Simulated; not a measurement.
# AlH6NOSi: a spread of methods and bases, part 2 of 2

Gaussian basis; the settings change from run to run.

## Step 7: PBE0-DH/def2-SVP

Options: charge +1, multiplicity 2, density fitting with def2-universal-jkfit, high accuracy.

in.yaml reads:

```yaml
crystal:
  periodic: [false, false, false]
  atoms:
    - {symbol: N, position_ang: [-0.443456, 1.949836, -0.485909]}
    - {symbol: Al, position_ang: [0.161371, 0.932523, 0.830955]}
    - {symbol: Si, position_ang: [0.498125, -1.448376, 0.284802]}
    - {symbol: O, position_ang: [-0.117796, -1.843158, -1.212395]}
    - {symbol: H, position_ang: [-0.638774, 2.936041, -0.417004]}
    - {symbol: H, position_ang: [-0.588291, 1.632558, -1.431226]}
    - {symbol: H, position_ang: [0.407642, 1.632878, 2.235767]}
    - {symbol: H, position_ang: [-0.081863, -2.341329, 1.338209]}
    - {symbol: H, position_ang: [1.942764, -1.801076, 0.197565]}
    - {symbol: H, position_ang: [-1.056522, -1.700997, -1.337862]}
basis:
  gaussian: {orbitals: def2-SVP, fitting: {mean_field: def2-universal-jkfit}}
total_charge: 1
magnetization: {spin_polarized: true, initial_magnetization: 1}
hamiltonian: {xc: {name: PBE0-DH}}
accuracy: high
output: {forces: true}
```

Launch:

```bash
$ dft run in.yaml --threads 2 --pin off --events-out ev --progress --plain --max-ram 4352MiB
```

Standard output (excerpt; [...] marks lines left out):

```text
Functional definition: PBE0-DH
  name "PBE0-DH"
  cite "Brémond & Adamo, J. Chem. Phys. 135, 024106 (2011) doi:10.1063/1.3604569"
  cite "Perdew, Burke & Ernzerhof, Phys. Rev. Lett. 77, 3865 (1996) doi:10.1103/PhysRevLett.77.3865"
[...]
518 factors; integrals over basis functions are off by at most 3.9e-1 eV
[...]
mean field -18080.00496694 eV, -664.4279274676 hartree, gradient 5.7e-8 eV, S^2 0.763912; 4 other end points of the search recorded, 0 dependent functions left out
12 core orbitals not correlated: weight in the atoms' cores, before any rotation towards them, 1.000 or more for the frozen orbitals, at most 0.000 for the correlated occupied ones
reference -18080.00496901 eV, -664.4279275435 hartree; 12, 11 occupied and 70, 71 virtual orbitals, 518 factors
second order -17.57116912 eV of doubles, -0.00000000 eV of singles
[...]
Total energy: -18082.20136515 eV, -664.5086436129 hartree
Atom 0 at    -0.443456     1.949836    -0.485909 Å, force     0.458874    -1.444233     0.401963 eV/Å
Atom 1 at     0.161371     0.932523     0.830955 Å, force    -0.665744     2.794864    -0.277332 eV/Å
Atom 2 at     0.498125    -1.448376     0.284802 Å, force     0.679649    -3.415645    -0.996817 eV/Å
Atom 3 at    -0.117796    -1.843158    -1.212395 Å, force     0.373446     1.247494     0.959919 eV/Å
Atom 4 at    -0.638774     2.936041    -0.417004 Å, force    -0.069815     0.323414     0.149829 eV/Å
Atom 5 at    -0.588291     1.632558    -1.431226 Å, force    -0.083748     0.107260    -0.323220 eV/Å
Atom 6 at     0.407642     1.632878     2.235767 Å, force     0.191775    -0.651138     0.134601 eV/Å
Atom 7 at    -0.081863    -2.341329     1.338209 Å, force    -0.419321     0.677231     0.208634 eV/Å
Atom 8 at     1.942764    -1.801076     0.197565 Å, force     0.026788     0.690665     0.024297 eV/Å
Atom 9 at    -1.056522    -1.700997    -1.337862 Å, force    -0.491905    -0.329912    -0.281875 eV/Å
Dipole moment:    -0.188466     0.126086     0.275322 e Å
```

It took 25 s on 2 threads of Arm Neoverse V2, shared host; peak memory 0.33 GiB.

Largest force 3.622 eV/Å, ⟨S²⟩ 0.764.

## Step 8: rPW86-PBE/def2-TZVP

This run has atoms shaken by 0.15 Å, high accuracy, the search for lower states set to full.

in.yaml reads:

```yaml
crystal:
  periodic: [false, false, false]
  atoms:
    - {symbol: N, position_ang: [-0.809662, 1.892765, -0.410903]}
    - {symbol: Al, position_ang: [0.021792, 0.613023, 0.758940]}
    - {symbol: Si, position_ang: [0.407699, -1.285591, 0.102204]}
    - {symbol: O, position_ang: [-0.305770, -1.810655, -1.146769]}
    - {symbol: H, position_ang: [-0.558955, 3.047388, -0.578838]}
    - {symbol: H, position_ang: [-0.814848, 1.618222, -1.463222]}
    - {symbol: H, position_ang: [0.317471, 1.448792, 2.073449]}
    - {symbol: H, position_ang: [-0.057006, -2.472231, 1.101286]}
    - {symbol: H, position_ang: [1.892724, -1.870357, 0.249107]}
    - {symbol: H, position_ang: [-0.987879, -1.696457, -1.407139]}
basis:
  gaussian: {orbitals: def2-TZVP}
hamiltonian: {xc: {name: rPW86-PBE}}
accuracy: high
scf: {lower_state_search: full}
output: {forces: true}
```

Same command.

Standard output (excerpt; [...] marks lines left out):

```text
Functional definition: rPW86-PBE
  name "rPW86-PBE"
  cite "Murray, Lee & Langreth, J. Chem. Theory Comput. 5, 2754 (2009) doi:10.1021/ct900365q"
  cite "Perdew, Burke & Ernzerhof, Phys. Rev. Lett. 77, 3865 (1996) doi:10.1103/PhysRevLett.77.3865"
  parent pbe
[...]
3155 factors; integrals over basis functions are off by at most 2.2e-8 eV
[...]
mean field -18130.68719979 eV, -666.2904651711 hartree, gradient 7.7e-8 eV, S^2 0.000000; 1 other end points of the search recorded, 0 dependent functions left out
[...]
reference -18130.68721508 eV, -666.2904657330 hartree; 24, 24 occupied and 148, 148 virtual orbitals, 3155 factors
Total energy: -18130.68721508 eV, -666.2904657330 hartree
Atom 0 at    -0.809662     1.892765    -0.410903 Å, force     1.602112     2.199462    -2.701613 eV/Å
Atom 1 at     0.021792     0.613023     0.758940 Å, force    -1.651270     8.221751     1.300733 eV/Å
Atom 2 at     0.407699    -1.285591     0.102204 Å, force     3.916048    -7.237266     3.483078 eV/Å
Atom 3 at    -0.305770    -1.810655    -1.146769 Å, force    22.042811    -5.252066     4.331466 eV/Å
Atom 4 at    -0.558955     3.047388    -0.578838 Å, force    -0.814575    -3.985500     1.298345 eV/Å
Atom 5 at    -0.814848     1.618222    -1.463222 Å, force    -0.221933     0.187930     2.004161 eV/Å
Atom 6 at     0.317471     1.448792     2.073449 Å, force     0.123707    -0.352243     0.276115 eV/Å
Atom 7 at    -0.057006    -2.472231     1.101286 Å, force     0.181256     1.279165     0.046499 eV/Å
Atom 8 at     1.892724    -1.870357     0.249107 Å, force    -0.927193     0.962913    -0.554780 eV/Å
Atom 9 at    -0.987879    -1.696457    -1.407139 Å, force   -24.250962     3.975854    -9.484003 eV/Å
Dipole moment:    -0.099111     0.143145    -0.367388 e Å
```

Wall time 22 s (2 threads of Arm Neoverse V2, shared host); peak memory 0.84 GiB.

Largest force 26.341 eV/Å, dipole 1.95 D.

## Step 9: CCSD(T)/cc-pVDZ

This run has the search for lower states set to light.

in.yaml reads:

```yaml
crystal:
  periodic: [false, false, false]
  atoms:
    - {symbol: N, position_ang: [-0.443456, 1.949836, -0.485909]}
    - {symbol: Al, position_ang: [0.161371, 0.932523, 0.830955]}
    - {symbol: Si, position_ang: [0.498125, -1.448376, 0.284802]}
    - {symbol: O, position_ang: [-0.117796, -1.843158, -1.212395]}
    - {symbol: H, position_ang: [-0.638774, 2.936041, -0.417004]}
    - {symbol: H, position_ang: [-0.588291, 1.632558, -1.431226]}
    - {symbol: H, position_ang: [0.407642, 1.632878, 2.235767]}
    - {symbol: H, position_ang: [-0.081863, -2.341329, 1.338209]}
    - {symbol: H, position_ang: [1.942764, -1.801076, 0.197565]}
    - {symbol: H, position_ang: [-1.056522, -1.700997, -1.337862]}
basis:
  gaussian: {orbitals: cc-pVDZ}
hamiltonian: {xc: {name: HF}}
correlation: {method: ccsd_t}
scf: {lower_state_search: light}
```

Same command.

Standard output (excerpt; [...] marks lines left out):

```text
Functional definition: HF
  name "HF"
  cite "Fock, Z. Phys. 61, 126 (1930) doi:10.1007/BF01340294"
  parent pbe
[...]
886 factors; integrals over basis functions are off by at most 1.3e-3 eV
[...]
mean field -18060.71271502 eV, -663.7189502861 hartree, gradient 1.5e-6 eV, S^2 0.000000; 0 other end points of the search recorded, 0 dependent functions left out
12 core orbitals not correlated: weight in the atoms' cores, before any rotation towards them, 1.000 or more for the frozen orbitals, at most 0.000 for the correlated occupied ones
reference -18060.71271502 eV, -663.7189502861 hartree; 12, 12 occupied and 70, 70 virtual orbitals, 886 factors
second order -14.27806978 eV of doubles, -0.00000000 eV of singles
cycle   1  -15.01417748 eV  change   -7.4e-1 eV  update   9.8e-2
[...]
cycle  10  -15.55229745 eV  change   -5.5e-6 eV  update   1.2e-5
perturbative correction -0.36869920 eV, -0.0135494457 hartree
Total energy: -18076.63371166 eV, -664.3040361213 hartree
```

Wall time 3 s (2 threads of Arm Neoverse V2, shared host); peak memory 0.31 GiB.

T1 0.014.

## Step 10: wPBEh/def2-TZVPP

Options: atoms shaken by 0.03 Å, a point charge of 0.50 e beside it.

in.yaml reads:

```yaml
crystal:
  periodic: [false, false, false]
  atoms:
    - {symbol: N, position_ang: [-0.362019, 1.902625, -0.465333]}
    - {symbol: Al, position_ang: [0.155341, 0.938827, 0.800367]}
    - {symbol: Si, position_ang: [0.482877, -1.414376, 0.274663]}
    - {symbol: O, position_ang: [-0.088748, -1.870892, -1.240629]}
    - {symbol: H, position_ang: [-0.644349, 2.978252, -0.381706]}
    - {symbol: H, position_ang: [-0.600453, 1.639490, -1.380258]}
    - {symbol: H, position_ang: [0.357370, 1.608710, 2.289684]}
    - {symbol: H, position_ang: [-0.129380, -2.316919, 1.313651]}
    - {symbol: H, position_ang: [1.956052, -1.831614, 0.211010]}
    - {symbol: H, position_ang: [-1.107679, -1.733763, -1.325515]}
basis:
  gaussian: {orbitals: def2-TZVPP, point_charges: [{charge: 0.50, position_ang: [6.911, 0.921, -0.008]}]}
hamiltonian: {xc: {name: wPBEh}}
output: {forces: true}
```

Launched as before.

Standard output (excerpt; [...] marks lines left out):

```text
Functional definition: wPBEh
  name "wPBEh"
  cite "Heyd, Scuseria & Ernzerhof, J. Chem. Phys. 118, 8207 (2003) doi:10.1063/1.1564060"
  cite "Krukau, Vydrov, Izmaylov & Scuseria, J. Chem. Phys. 125, 224106 (2006) doi:10.1063/1.2404663"
  cite "Heyd & Scuseria, J. Chem. Phys. 120, 7274 (2004) doi:10.1063/1.1668634"
  cite "Ernzerhof & Perdew, J. Chem. Phys. 109, 3313 (1998) doi:10.1063/1.476928"
  cite "Perdew, Burke & Ernzerhof, Phys. Rev. Lett. 77, 3865 (1996) doi:10.1103/PhysRevLett.77.3865"
  parent pbe
[...]
1251 factors; their error is unknown
122 factors; integrals over basis functions are off by at most 7.0e-7 eV
[...]
mean field -18103.49603364 eV, -665.2912082458 hartree, gradient 3.2e-5 eV, S^2 0.000000; 0 other end points of the search recorded, 0 dependent functions left out
[...]
Atom 0 at    -0.362019     1.902625    -0.465333 Å, force    -1.621156     5.500902    -0.763387 eV/Å
Atom 1 at     0.155341     0.938827     0.800367 Å, force     0.828688    -1.155238     2.770416 eV/Å
Atom 2 at     0.482877    -1.414376     0.274663 Å, force     0.533078    -0.905386    -0.268735 eV/Å
Atom 3 at    -0.088748    -1.870892    -1.240629 Å, force    -3.009681     0.663509     0.058430 eV/Å
Atom 4 at    -0.644349     2.978252    -0.381706 Å, force     0.941681    -3.320832    -0.131498 eV/Å
Atom 5 at    -0.600453     1.639490    -1.380258 Å, force    -0.202071    -0.482311    -1.230059 eV/Å
Atom 6 at     0.357370     1.608710     2.289684 Å, force    -0.017773    -0.238901    -0.623542 eV/Å
Atom 7 at    -0.129380    -2.316919     1.313651 Å, force     0.080564     0.154802    -0.044837 eV/Å
Atom 8 at     1.956052    -1.831614     0.211010 Å, force    -0.552681     0.254176     0.079712 eV/Å
Atom 9 at    -1.107679    -1.733763    -1.325515 Å, force     3.022702    -0.460911     0.154078 eV/Å
Dipole moment:    -0.493445     0.389870    -0.148999 e Å
```

Wall time 5.5 s (2 threads of Arm Neoverse V2, shared host); peak memory 0.59 GiB.

Largest force 5.785 eV/Å, dipole 3.10 D.

## Step 11: The runs in one table

```tsv
level	charge	multiplicity	geometry	functions	energy (eV)	time
wB97/def2-SVP	0	1	relaxed	94	-18102.319	2.9 s
wB97M-V/cc-pVDZ	0	1	relaxed	94	-18108.205	6.5 s
wPBEh/x2c-TZVPPall	0	1	relaxed	230	-18134.757	6 s
BHLYP/def2-mTZVPP	0	1	relaxed	127	-18111.197	8 s
SPW92/def2-SVP	0	1	relaxed	94	-18015.063	0.85 s
PBE0-DH/def2-SVP	1	2	relaxed	94	-18082.201	25 s
rPW86-PBE/def2-TZVP	0	1	shaken	172	-18130.687	22 s
CCSD(T)/cc-pVDZ	0	1	relaxed	94	-18076.634	3 s
wPBEh/def2-TZVPP	0	1	shaken, point charge	230	-18103.496	5.5 s
```

## Step 12: What came out

What follows sums up all 2 parts.

| quantity | value |
| --- | --- |
| runs | 9 |
| quickest | SPW92/def2-SVP, 0.85 s |
| slowest | PBE0-DH/def2-SVP, 25 s |
| spread of total energies, same state and geometry | 119.7 eV |
| dipole, same state and geometry | 1.96 to 2.08 D |

What this shows: Run time spans a factor of 29, from SPW92/def2-SVP to PBE0-DH/def2-SVP. The jobs differ in tasks and options as well as level. Total energies at one charge and spin differ by 120 eV between levels, so only differences within one level mean anything. Some of these runs are scalar-relativistic and others not, which shifts the totals of all-electron atoms past neon by eV; core potentials, where a basis has them, take the core out of the total altogether. At the PBE0-D4/def2-TZVP geometry and in the same state, runs without warnings or point charges leave forces up to 0.46 eV/Å (BHLYP/def2-mTZVPP), against 26.3 eV/Å where the atoms were moved.
